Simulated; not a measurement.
# IrRu(001) (P-6m2 bulk, slab 13 Å thick): what a tunnelling microscope would see

Aim: relax IrRu(001) (P-6m2 bulk, slab 13 Å thick), then simulate its STM images at several biases.

Computed with an electronic-structure code (DFT PBE, scalar-relativistic, plane waves, PAW, unless a step's input says otherwise).

### Step 1. The starting structure

It takes space group P-6m2 (No. 187, hexagonal). Conventional cell: a = 2.725 Å, b = 2.725 Å, c = 29.992 Å, α = 90.00°, β = 90.00°, γ = 120.00°. Ir (site symmetry 3m) is surrounded by 3 Ru at 2.68 Å and 6 Ir at 2.72 Å. Around Ru (site symmetry 3m) lie 6 Ir at 2.68 Å and 6 Ru at 2.72 Å. Ir (site symmetry 3m) has 6 Ru at 2.68 Å and 6 Ir at 2.72 Å as nearest neighbours. Ru (site symmetry -6m2) is surrounded by 6 Ir at 2.68 Å and 6 Ru at 2.72 Å.

As a file:

```cif
data_structure
_symmetry_space_group_name_H-M 'P-6m2'
_symmetry_Int_Tables_number 187
_cell_length_a 2.7249
_cell_length_b 2.7249
_cell_length_c 29.9921
_cell_angle_alpha 90.000
_cell_angle_beta 90.000
_cell_angle_gamma 120.000
_cell_volume 192.86
loop_
_atom_site_label
_atom_site_type_symbol
_atom_site_symmetry_multiplicity
_atom_site_Wyckoff_symbol
_atom_site_fract_x
_atom_site_fract_y
_atom_site_fract_z
_atom_site_occupancy
Ir1 Ir 2 g 0.00000 0.00000 0.28341 1
Ru1 Ru 2 i 0.66667 0.33333 0.35561 1
Ir2 Ir 2 g 0.00000 0.00000 0.42780 1
Ru2 Ru 1 f 0.66667 0.33333 0.50000 1
```

Slab cut from the bulk at the bulk's listed lattice constants, lower half held.

### Step 2. Relaxing the atoms

input.yaml reads:

```yaml
crystal:
  lattice:
    - [2.72491108, 0.0, 0.0]
    - [-1.36245554, 2.35984222, 0.0]
    - [0.0, 0.0, 29.9920930033]
  atoms:
    - { symbol: Ir, position: [0.0, 0.0, 0.2834080302] }
    - { symbol: Ru, position: [0.66666667, 0.33333334, 0.35560535] }
    - { symbol: Ir, position: [0.0, 0.0, 0.4278026802] }
    - { symbol: Ru, position: [0.66666667, 0.33333334, 0.5] }
    - { symbol: Ir, position: [0.0, 0.0, 0.5721973198] }
    - { symbol: Ru, position: [0.66666667, 0.33333334, 0.64439465] }
    - { symbol: Ir, position: [0.0, 0.0, 0.7165919698] }
basis:
  ecutwfc: 420.0
  fft_grid_basis: typed
kpoints:
  mp_grid: { grid: [12, 12, 1] }
hamiltonian:
  xc: pbe
  pseudopotentials: { kind: paw }
scf:
  occupations: { method: gaussian, width: 0.1 }
output:
  forces: true
  eigenvalues: true
efield:
  axis: 3
  dipole_correction: true
  ramp_width: 0.04
relax:
  adjacent_minimum: "off"
  f_tol: 0.04
  max_steps: 40
  constraints: [{ sites: [0, 1, 2] }]
```

Command:

```bash
$ dft run input.yaml --threads 1 --pin off --max-ram 2211MiB --backend cpu --events-out ev --progress --plain --runs-dir out
```

Output:

```text
Warning: RAYON_NUM_THREADS=1 ignored (pool sized by the plan → 1); use --threads N
Engine: dft, aarch64-unknown-linux-gnu
Pseudopotentials: kind: paw
Pseudopotential: Ir, paw, valence charge 17, recommended cutoff 420 eV (normal), Ir.paw
Pseudopotential: Ru, paw, valence charge 16, recommended cutoff 420 eV (normal), Ru.paw
Functional definition: PBE
  parameter kappa = 0.804
  parameter beta = 0.06672455060314922
  exchange = pbe_x(kappa = kappa, mu = beta*pi^2/3)
  correlation = pbe_c(beta = beta)
Crystal: 7 atoms, lattice volume = 192.860 Å³
Basis set: ecut = 420 eV, 3815 PW (Γ), exchange–correlation on 40×40×432 points (8 copies of the dense FFT grid, shifted against one another)
Bands: 70, of which v1, the nominal top of the filled ones, is band 58 counted from 1 (57 counted from 0)
Symmetry: 6 space group operations
k-points: 19 of 144 (time reversal used)
Non-local potential: Ir, projectors of the file, l = 0: 3, l = 1: 2, l = 2: 2, l = 3: 1
Non-local potential: Ru, projectors of the file, l = 0: 3, l = 1: 2, l = 2: 2, l = 3: 1
PAW form: soft (Blöchl's): semilocal exchange-correlation on the pseudo side does not see the compensation charge
PAW one-centre angular grid: Ir, 590 points (default); XC on 64 Gauss nodes
PAW one-centre angular grid: Ru, 590 points (default); XC on 64 Gauss nodes
Initial density: superposition of atomic densities (neutral atoms: chi_scale 0, normalization atom), corrected by the library's trained network
Initial wavefunctions: pseudopotential atomic-orbital guess
Functional: x = pbe(κ = 0.804, μ = 0.2195149727645171), c = pbe(β = 0.06672455060314922)
SCF iter   1: F=—  HF=-65375.878533 eV  |F-HF|=—  |Δ(HF+E_count)|=         —  Δρ=1.18e-2  dr2=4.36e0  ethr=1.77e-3  p=0.000 e·Å  D=3.38e-13 V/Å  ΔV_dip=-0.00 eV  dr2_dipole=3.57e-5  V_vac-E_F(+/−)=5.18/5.18 eV  ⟨swp⟩=7.4  Hψ=5621  notcnv=0  defer=6
efield: sawtooth ramp at fractional position 0.9800 (placed from the atoms, in the widest stretch of the axis that holds none; the zero of the levels goes with the place), width 0.0400; the density the first Hamiltonian is built on has a dipole p = 0.000 e·Å; the dipole correction subtracts the counter field D = 3.38e-13 V/Å, which shifts the + side's vacuum level by -0.00 eV against the − side's; the planar-averaged density in the ramp window peaks in size at 2.2e-5 e/Å³
preconditioner: auto → LDOS  [metal: Δε(μ)=0.025 eV  Ē_g=5.709 eV  σ=0.100 eV  W_gap=0.14  n_scr=22 (ndim 8)  ℏωp=20.7 eV  f_vac=0.453  D(μ)=8.34/eV (n_scr^D=80)  β→1.0]
SCF iter   2: F=—  HF=-65375.872938 eV  |F-HF|=—  |Δ(HF+E_count)|=   5.60e-3  Δρ=8.11e-3  dr2=9.29e-1  ethr=1.77e-3  p=0.000 e·Å  D=1.56e-5 V/Å  ΔV_dip=-0.00 eV  dr2_dipole=5.18e-5  V_vac-E_F(+/−)=5.36/5.36 eV  ⟨swp⟩=1.1  Hψ=1545  notcnv=0  defer=19
SCF iter   3: F=—  HF=-65375.847314 eV  |F-HF|=—  |Δ(HF+E_count)|=   2.56e-2  Δρ=1.14e-3  dr2=2.14e-2  ethr=8.01e-4  p=0.000 e·Å  D=9.88e-6 V/Å  ΔV_dip=-0.00 eV  dr2_dipole=1.03e-5  V_vac-E_F(+/−)=5.40/5.40 eV  ⟨swp⟩=1.2  Hψ=1272  notcnv=0  defer=53
SCF iter   4: F=—  HF=-65375.846851 eV  |F-HF|=—  |Δ(HF+E_count)|=   4.62e-4  Δρ=3.42e-4  dr2=5.91e-4  ethr=1.85e-5  p=0.000 e·Å  D=8.67e-7 V/Å  ΔV_dip=-0.00 eV  dr2_dipole=2.21e-7  V_vac-E_F(+/−)=5.41/5.41 eV  ⟨swp⟩=2.1  Hψ=1882  notcnv=0  defer=43
SCF iter   5: F=—  HF=-65375.846833 eV  |F-HF|=—  |Δ(HF+E_count)|=   1.80e-5  Δρ=1.44e-4  dr2=3.95e-5  ethr=5.09e-7  p=0.000 e·Å  D=7.32e-7 V/Å  ΔV_dip=-0.00 eV  dr2_dipole=1.21e-7  V_vac-E_F(+/−)=5.41/5.41 eV  ⟨swp⟩=2.1  Hψ=2016  notcnv=0  defer=39
SCF iter   6: F=-65375.846829 eV  HF=-65375.846836 eV  |F-HF|=7.07e-6  |Δ(HF+E_count)|=   2.86e-6  Δρ=5.24e-5  dr2=1.24e-5  ethr=3.41e-8  p=0.000 e·Å  D=2.96e-7 V/Å  ΔV_dip=-0.00 eV  dr2_dipole=2.17e-8  V_vac-E_F(+/−)=5.41/5.41 eV  ⟨swp⟩=12.8  Hψ=6336  notcnv=0
SCF 1 converged in 6 iterations: F = -65375.846829 eV  dr2 = 1.24e-5
relax step   1: F+E_penalty+E_count = -65375.84682919 eV  Δ(F+E_penalty+E_count) = +0.000e0 eV  max|allowed force component| = 4.837e-1 eV/Å  Δτ_max = 0.0000 Å  (6 SCF iters, dr2 threshold 4.00e-5 eV, accepted)
Initial density: handed on by an earlier stage of this run
Initial wavefunctions: those handed on with the density
iter 1 solved again at ethr=1.91e-4 eV; its pass at ethr=3.10e-3 eV (dr2=2.21e-1 eV) is discarded
SCF iter   1: F=—  HF=-65375.861323 eV  |F-HF|=—  |Δ(HF+E_count)|=         —  Δρ=6.01e-3  dr2=1.81e-1  ethr=1.91e-4  p=0.000 e·Å  D=5.66e-7 V/Å  ΔV_dip=-0.00 eV  dr2_dipole=7.84e-2  V_vac-E_F(+/−)=5.40/5.40 eV  ⟨swp⟩=1.9  Hψ=4414  notcnv=0  defer=68
efield: sawtooth ramp at fractional position 0.9800 (handed on by an earlier solve), width 0.0400; the density the first Hamiltonian is built on has a dipole p = 0.000 e·Å; the dipole correction subtracts the counter field D = 5.66e-7 V/Å, which shifts the + side's vacuum level by -0.00 eV against the − side's; the planar-averaged density in the ramp window peaks in size at 2.2e-6 e/Å³
preconditioner: auto → LDOS  [metal: Δε(μ)=0.017 eV  Ē_g=5.696 eV  σ=0.100 eV  W_gap=0.10  n_scr=22 (ndim 8)  ℏωp=20.7 eV  f_vac=0.450  D(μ)=8.47/eV (n_scr^D=80)  β→1.0]
SCF iter   2: F=—  HF=-65375.856538 eV  |F-HF|=—  |Δ(HF+E_count)|=   4.78e-3  Δρ=3.26e-3  dr2=2.68e-2  ethr=1.56e-4  p=0.002 e·Å  D=1.90e-3 V/Å  ΔV_dip=-0.06 eV  dr2_dipole=4.78e-4  V_vac-E_F(+/−)=5.35/5.41 eV  ⟨swp⟩=2.1  Hψ=2147  notcnv=0  defer=68
SCF iter   3: F=—  HF=-65375.851279 eV  |F-HF|=—  |Δ(HF+E_count)|=   5.26e-3  Δρ=1.69e-3  dr2=1.22e-2  ethr=2.31e-5  p=0.001 e·Å  D=8.73e-4 V/Å  ΔV_dip=-0.03 eV  dr2_dipole=3.78e-5  V_vac-E_F(+/−)=5.39/5.42 eV  ⟨swp⟩=3.0  Hψ=2658  notcnv=0  defer=68
SCF iter   4: F=—  HF=-65375.849187 eV  |F-HF|=—  |Δ(HF+E_count)|=   2.09e-3  Δρ=5.17e-4  dr2=1.18e-3  ethr=1.05e-5  p=0.001 e·Å  D=9.27e-4 V/Å  ΔV_dip=-0.03 eV  dr2_dipole=4.17e-5  V_vac-E_F(+/−)=5.39/5.42 eV  ⟨swp⟩=2.1  Hψ=1929  notcnv=0  defer=68
SCF iter   5: F=—  HF=-65375.849096 eV  |F-HF|=—  |Δ(HF+E_count)|=   9.06e-5  Δρ=1.65e-4  dr2=1.46e-4  ethr=1.02e-6  p=0.001 e·Å  D=1.07e-3 V/Å  ΔV_dip=-0.03 eV  dr2_dipole=1.20e-6  V_vac-E_F(+/−)=5.38/5.42 eV  ⟨swp⟩=2.2  Hψ=1827  notcnv=0  defer=68
SCF iter   6: F=—  HF=-65375.849094 eV  |F-HF|=—  |Δ(HF+E_count)|=   1.95e-6  Δρ=6.64e-5  dr2=3.24e-5  ethr=1.26e-7  p=0.001 e·Å  D=1.05e-3 V/Å  ΔV_dip=-0.03 eV  dr2_dipole=4.88e-6  V_vac-E_F(+/−)=5.39/5.42 eV  ⟨swp⟩=2.1  Hψ=1804  notcnv=0  defer=68
SCF iter   7: F=-65375.849092 eV  HF=-65375.849096 eV  |F-HF|=3.39e-6  |Δ(HF+E_count)|=   1.19e-6  Δρ=2.28e-5  dr2=3.59e-6  ethr=1.26e-8  p=0.001 e·Å  D=1.05e-3 V/Å  ΔV_dip=-0.03 eV  dr2_dipole=5.89e-7  V_vac-E_F(+/−)=5.39/5.42 eV  ⟨swp⟩=13.6  Hψ=6061  notcnv=0
SCF 2 converged in 7 iterations: F = -65375.849092 eV  dr2 = 3.59e-6
relax step   2: F+E_penalty+E_count = -65375.84909222 eV  Δ(F+E_penalty+E_count) = -2.263e-3 eV  max|allowed force component| = 4.191e-1 eV/Å  Δτ_max = 0.1070 Å  (7 SCF iters, dr2 threshold 1.46e-5 eV, accepted)
SCF iter   1: F=—  HF=-65375.863303 eV  |F-HF|=—  |Δ(HF+E_count)|=         —  Δρ=2.71e-3  dr2=1.30e-2  ethr=3.57e-4  p=0.001 e·Å  D=1.05e-3 V/Å  ΔV_dip=-0.03 eV  dr2_dipole=1.90e-3  V_vac-E_F(+/−)=5.39/5.42 eV  ⟨swp⟩=2.9  Hψ=2500  notcnv=0  defer=67
efield: sawtooth ramp at fractional position 0.9800 (handed on by an earlier solve), width 0.0400; the density the first Hamiltonian is built on has a dipole p = 0.001 e·Å; the dipole correction subtracts the counter field D = 1.05e-3 V/Å, which shifts the + side's vacuum level by -0.03 eV against the − side's; the planar-averaged density in the ramp window peaks in size at 1.6e-6 e/Å³
preconditioner: auto → LDOS  [metal: Δε(μ)=0.018 eV  Ē_g=5.703 eV  σ=0.100 eV  W_gap=0.10  n_scr=22 (ndim 8)  ℏωp=20.7 eV  f_vac=0.451  D(μ)=8.58/eV (n_scr^D=80)  β→1.0]
SCF iter   2: F=—  HF=-65375.862101 eV  |F-HF|=—  |Δ(HF+E_count)|=   1.20e-3  Δρ=1.51e-3  dr2=6.08e-3  ethr=1.12e-5  p=0.000 e·Å  D=4.62e-4 V/Å  ΔV_dip=-0.01 eV  dr2_dipole=1.59e-6  V_vac-E_F(+/−)=5.41/5.42 eV  ⟨swp⟩=3.0  Hψ=2775  notcnv=0  defer=70
SCF iter   3: F=—  HF=-65375.861013 eV  |F-HF|=—  |Δ(HF+E_count)|=   1.09e-3  Δρ=5.94e-4  dr2=1.75e-3  ethr=5.24e-6  p=0.001 e·Å  D=6.77e-4 V/Å  ΔV_dip=-0.02 eV  dr2_dipole=2.25e-5  V_vac-E_F(+/−)=5.40/5.42 eV  ⟨swp⟩=2.2  Hψ=2017  notcnv=0  defer=70
SCF iter   4: F=—  HF=-65375.860655 eV  |F-HF|=—  |Δ(HF+E_count)|=   3.58e-4  Δρ=1.86e-4  dr2=2.03e-4  ethr=1.51e-6  p=0.001 e·Å  D=7.00e-4 V/Å  ΔV_dip=-0.02 eV  dr2_dipole=1.32e-5  V_vac-E_F(+/−)=5.40/5.42 eV  ⟨swp⟩=3.0  Hψ=2300  notcnv=0  defer=70
SCF iter   5: F=—  HF=-65375.860641 eV  |F-HF|=—  |Δ(HF+E_count)|=   1.38e-5  Δρ=6.07e-5  dr2=2.47e-5  ethr=1.75e-7  p=0.001 e·Å  D=6.28e-4 V/Å  ΔV_dip=-0.02 eV  dr2_dipole=4.24e-6  V_vac-E_F(+/−)=5.40/5.42 eV  ⟨swp⟩=2.2  Hψ=1780  notcnv=0  defer=70
SCF iter   6: F=-65375.860637 eV  HF=-65375.860642 eV  |F-HF|=4.80e-6  |Δ(HF+E_count)|=   5.50e-7  Δρ=2.72e-5  dr2=5.31e-6  ethr=9.46e-9  p=0.001 e·Å  D=6.25e-4 V/Å  ΔV_dip=-0.02 eV  dr2_dipole=4.30e-7  V_vac-E_F(+/−)=5.40/5.42 eV  ⟨swp⟩=13.5  Hψ=6299  notcnv=0
SCF 3 converged in 6 iterations: F = -65375.860637 eV  dr2 = 5.31e-6
relax step   3: F+E_penalty+E_count = -65375.86063694 eV  Δ(F+E_penalty+E_count) = -1.154e-2 eV  max|allowed force component| = 1.274e-2 eV/Å  Δτ_max = 0.0490 Å  (6 SCF iters, dr2 threshold 1.10e-5 eV, accepted)
iter 1 solved again at ethr=4.62e-9 eV; its pass at ethr=3.10e-3 eV (dr2=5.36e-6 eV) is discarded
SCF iter   1: F=—  HF=-65375.860642 eV  |F-HF|=—  |Δ(HF+E_count)|=         —  Δρ=2.72e-5  dr2=5.35e-6  ethr=4.62e-9  p=0.001 e·Å  D=6.25e-4 V/Å  ΔV_dip=-0.02 eV  dr2_dipole=4.56e-7  V_vac-E_F(+/−)=5.40/5.42 eV  ⟨swp⟩=1.0  Hψ=3230  notcnv=0
efield: sawtooth ramp at fractional position 0.9800 (handed on by an earlier solve), width 0.0400; the density the first Hamiltonian is built on has a dipole p = 0.001 e·Å; the dipole correction subtracts the counter field D = 6.25e-4 V/Å, which shifts the + side's vacuum level by -0.02 eV against the − side's; the planar-averaged density in the ramp window peaks in size at 1.5e-6 e/Å³
preconditioner: auto → LDOS  [metal: Δε(μ)=0.014 eV  Ē_g=5.699 eV  σ=0.100 eV  W_gap=0.08  n_scr=22 (ndim 8)  ℏωp=20.7 eV  f_vac=0.451  D(μ)=8.55/eV (n_scr^D=80)  β→1.0]
SCF iter   2: F=—  HF=-65375.860642 eV  |F-HF|=—  |Δ(HF+E_count)|=   6.03e-7  Δρ=1.50e-5  dr2=2.29e-6  ethr=4.62e-9  p=0.001 e·Å  D=6.16e-4 V/Å  ΔV_dip=-0.02 eV  dr2_dipole=3.48e-7  V_vac-E_F(+/−)=5.40/5.42 eV  ⟨swp⟩=2.1  Hψ=1739  notcnv=0
SCF iter   3: F=—  HF=-65375.860642 eV  |F-HF|=—  |Δ(HF+E_count)|=   1.58e-7  Δρ=8.73e-6  dr2=6.39e-7  ethr=1.97e-9  p=0.001 e·Å  D=6.23e-4 V/Å  ΔV_dip=-0.02 eV  dr2_dipole=5.39e-8  V_vac-E_F(+/−)=5.40/5.42 eV  ⟨swp⟩=2.0  Hψ=1884  notcnv=0
SCF iter   4: F=—  HF=-65375.860642 eV  |F-HF|=—  |Δ(HF+E_count)|=   2.22e-8  Δρ=3.51e-6  dr2=1.59e-7  ethr=5.51e-10  p=0.001 e·Å  D=6.21e-4 V/Å  ΔV_dip=-0.02 eV  dr2_dipole=2.21e-8  V_vac-E_F(+/−)=5.40/5.42 eV  ⟨swp⟩=2.0  Hψ=1836  notcnv=0
SCF iter   5: F=-65375.860642 eV  HF=-65375.860642 eV  |F-HF|=5.47e-9  |Δ(HF+E_count)|=   2.06e-8  Δρ=9.50e-7  dr2=8.21e-9  ethr=8.62e-11  p=0.001 e·Å  D=6.21e-4 V/Å  ΔV_dip=-0.02 eV  dr2_dipole=1.30e-9  V_vac-E_F(+/−)=5.40/5.42 eV  ⟨swp⟩=5.8  Hψ=4612  notcnv=0
SCF 4 converged in 5 iterations: F = -65375.860642 eV  dr2 = 8.21e-9
relax step   4: F+E_penalty+E_count = -65375.86064220 eV  Δ(F+E_penalty+E_count) = -5.256e-6 eV  max|allowed force component| = 1.332e-2 eV/Å  Δτ_max = 0.0000 Å  (5 SCF iters, accepted)
SCF converged after 5 iterations
Free energy (F): -65375.860642 eV
Harris-Foulkes:  -65375.860642 eV  (|F-HF|=5.47e-9)
Internal energy: -65375.817884 eV  (E = F + TS)
E sigma→0 (E₀):  -65375.839263 eV
Entropy (-TS):   -0.042758 eV (-6.108 meV/atom)
Fermi energy:    9.898852 eV
Dipole field:    D = 0.000670 V/Å  (p = 0.000714 e·Å, saw-weighted, corrected)
Work function:   Φ+ = 5.3976 eV   Φ− = 5.4177 eV
Levels:          The Fermi level and band energies are counted from a zero that moves with the ramp; work functions are not
--- Per-component energies (eV) ---
  E_band       = -2212.697554
  E_kinetic    = 4026.084969
  E_local      = -239133.955959  (includes V_loc(G=0)·N_el)
  E_nonlocal   = 1321.279376
  E_hartree    = 117539.523712
  E_xc         = -1639.811968
  E_vxc        = -1912.990836  (∫ρ·V_xc dr)
  E_paw        = -47275.571771  (= ΣΔE_a)
  E_vpaw       = -1592.129938  (= ΣTr[D̂ρ^β])
  E_aug_tail   = -0.000300  (compensation charges beyond the density's cutoff)
  E_efield     = 0.000000  (sawtooth field / dipole correction)
  E_vefield    = -0.001555  (∫n·V_field dr)
  E_ewald      = 99786.634056
  E_smearing   = -0.042758  (= −TS)
  E_closure    = 0.000000  (closes the sum)
  Σ components = -65375.860642   (vs F -65375.860642, Δ=0.00e0)
--- Forces (eV/Å), atoms counted from 1 ---
  atom   1  Ir     0.00000000    -0.00000000     0.38096932
  atom   2  Ru    -0.00000000     0.00000000    -0.45668310
  atom   3  Ir    -0.00000000    -0.00000000     0.06931533
  atom   4  Ru     0.00000000     0.00000000     0.00654274
  atom   5  Ir     0.00000000    -0.00000000    -0.00514522
  atom   6  Ru     0.00000000     0.00000000    -0.00833666
  atom   7  Ir     0.00000000     0.00000000     0.01332272
  max |Σ_I F_I| component: 1.49e-5 eV/Å
--- Band table (eV; the first three rows and the last of 19) ---
  k-point 0: bands = ["-82.9961", "-82.9754", "-82.4737", "-82.4133", "-63.3879", "-63.3542", "-63.3221", "-39.9198", "-39.8935", "-39.5651", "-39.5651", "-39.5449", "-39.5449", "-39.3054", "-39.2279", "-39.0730", "-39.0730", "-39.0144", "-39.0144", "-33.4280", "-33.3932", "-33.3473", "-32.9720", "-32.9720", "-32.9373", "-32.9373", "-32.9104", "-32.9104", "0.1388", "0.6597", "1.5701", "1.7110", "3.0033", "3.2332", "3.4648", "6.1439", "6.1533", "6.1533", "6.2673", "6.2673", "6.4687", "6.7349", "6.7349", "6.7920", "6.8127", "6.8127", "6.8222", "7.0166", "7.0166", "7.2069", "7.2069", "7.3362", "7.4423", "7.4423", "8.1788", "8.1788", "8.5847", "8.7461", "8.7461", "9.4465", "9.4465", "9.9010", "9.9010", "10.0175", "10.3830", "10.4225", "10.4225", "10.6277", "10.6277", "10.6354"]
  k-point 1: bands = ["-82.9934", "-82.9726", "-82.4710", "-82.4105", "-63.3815", "-63.3477", "-63.3157", "-39.9139", "-39.8880", "-39.6051", "-39.5849", "-39.5747", "-39.5545", "-39.3000", "-39.2225", "-39.1127", "-39.0825", "-39.0540", "-39.0239", "-33.4217", "-33.3868", "-33.3419", "-33.0191", "-32.9844", "-32.9831", "-32.9576", "-32.9484", "-32.9216", "0.4074", "0.9231", "1.8368", "1.9832", "3.2039", "3.4464", "3.6874", "5.8017", "6.0059", "6.1417", "6.2939", "6.3492", "6.4214", "6.4671", "6.6172", "6.6824", "6.7670", "6.9141", "6.9579", "6.9806", "7.0860", "7.1915", "7.2900", "7.3699", "7.4834", "7.6155", "7.9159", "8.0722", "8.2750", "8.5613", "8.6726", "9.1207", "9.2961", "9.3802", "9.6906", "9.8712", "10.2133", "10.4316", "10.6821", "10.7027", "10.9642", "11.7246"]
  k-point 2: bands = ["-82.9858", "-82.9650", "-82.4634", "-82.4029", "-63.3638", "-63.3300", "-63.2980", "-39.8978", "-39.8730", "-39.7137", "-39.6934", "-39.6008", "-39.5805", "-39.2854", "-39.2200", "-39.2081", "-39.1610", "-39.1084", "-39.0498", "-33.4049", "-33.3693", "-33.3272", "-33.1467", "-33.1120", "-33.0854", "-33.0135", "-32.9787", "-32.9519", "1.1470", "1.6302", "2.5341", "2.6956", "3.6816", "3.9557", "4.2090", "5.3416", "5.4759", "5.6559", "5.8355", "6.0333", "6.0712", "6.4287", "6.4761", "6.6871", "6.7994", "6.8830", "6.9707", "7.2520", "7.3244", "7.3693", "7.3740", "7.4427", "7.6816", "7.7956", "7.9026", "8.0356", "8.1100", "8.1666", "8.6618", "8.6970", "9.1966", "9.2820", "9.8325", "9.9101", "10.4343", "10.7754", "10.8491", "10.8671", "11.9764", "13.1399"]
  k-point 18: bands = ["-82.9493", "-82.9285", "-82.4270", "-82.3665", "-63.2785", "-63.2448", "-63.2128", "-39.9767", "-39.9701", "-39.9558", "-39.9498", "-39.8224", "-39.7991", "-39.4803", "-39.4760", "-39.4203", "-39.4167", "-39.2136", "-39.1369", "-33.4518", "-33.4512", "-33.4169", "-33.4168", "-33.3902", "-33.3897", "-33.3273", "-33.2903", "-33.2494", "3.7965", "4.1870", "4.4129", "4.4705", "4.5705", "4.6546", "4.7056", "4.7923", "5.2462", "5.3472", "5.3831", "5.4744", "5.6040", "5.9313", "6.1775", "6.2261", "6.7378", "6.8172", "6.8535", "6.8909", "6.9010", "6.9689", "8.0582", "8.1309", "8.3400", "8.8173", "9.7072", "10.0771", "10.0962", "10.3671", "10.4335", "10.4369", "10.4548", "10.6774", "10.7358", "14.8225", "15.3572", "16.0824", "16.6199", "16.6316", "17.0434", "17.0561"]
--- Relaxed structure (4 steps of the walk, 4 accepted, 0 SCFs on fresh bases) ---
  F+E_penalty+E_count = -65375.86064220 eV   max|allowed force component| = 1.332e-2 eV/Å
  atoms:
    - { symbol: Ir, position: [4.229421021572602e-17, 2.567862725431391e-17, 0.28340803020000005] }
    - { symbol: Ru, position: [0.6666666666666667, 0.33333333333333337, 0.35560535000000004] }
    - { symbol: Ir, position: [4.229421021572602e-17, 2.567862725431391e-17, 0.42780268020000006] }
    - { symbol: Ru, position: [0.6666666666666667, 0.33333333333333337, 0.500746291978632] }
    - { symbol: Ir, position: [4.4340661700761304e-17, 2.567862725431391e-17, 0.5736476517558166] }
    - { symbol: Ru, position: [0.6666666666666667, 0.33333333333333337, 0.646327623926862] }
    - { symbol: Ir, position: [4.311298232227432e-17, 2.5678627254313908e-17, 0.7171722383083629] }
```

It took 2.8 min on 1 thread of Arm Neoverse N1, shared host; peak memory 0.52 GiB.

The steps of the relaxation:

```
step  E - E(step 1) (eV/cell)  largest force component (eV/Å)
   1                   0.0000                          0.4837
   2                  -0.0023                          0.4191
   3                  -0.0138                          0.0127
   4                  -0.0138                          0.0133
```

Step 1 is the start.

A dipole layer in the vacuum cancels the field that periodic copies would set up if the slab's two faces differ.

Atoms 1, 2, 3, counted from 1, stay fixed.

From the log: work function 5.40 eV (top face), 5.42 eV (bottom face).

[end of part 1 of 2]
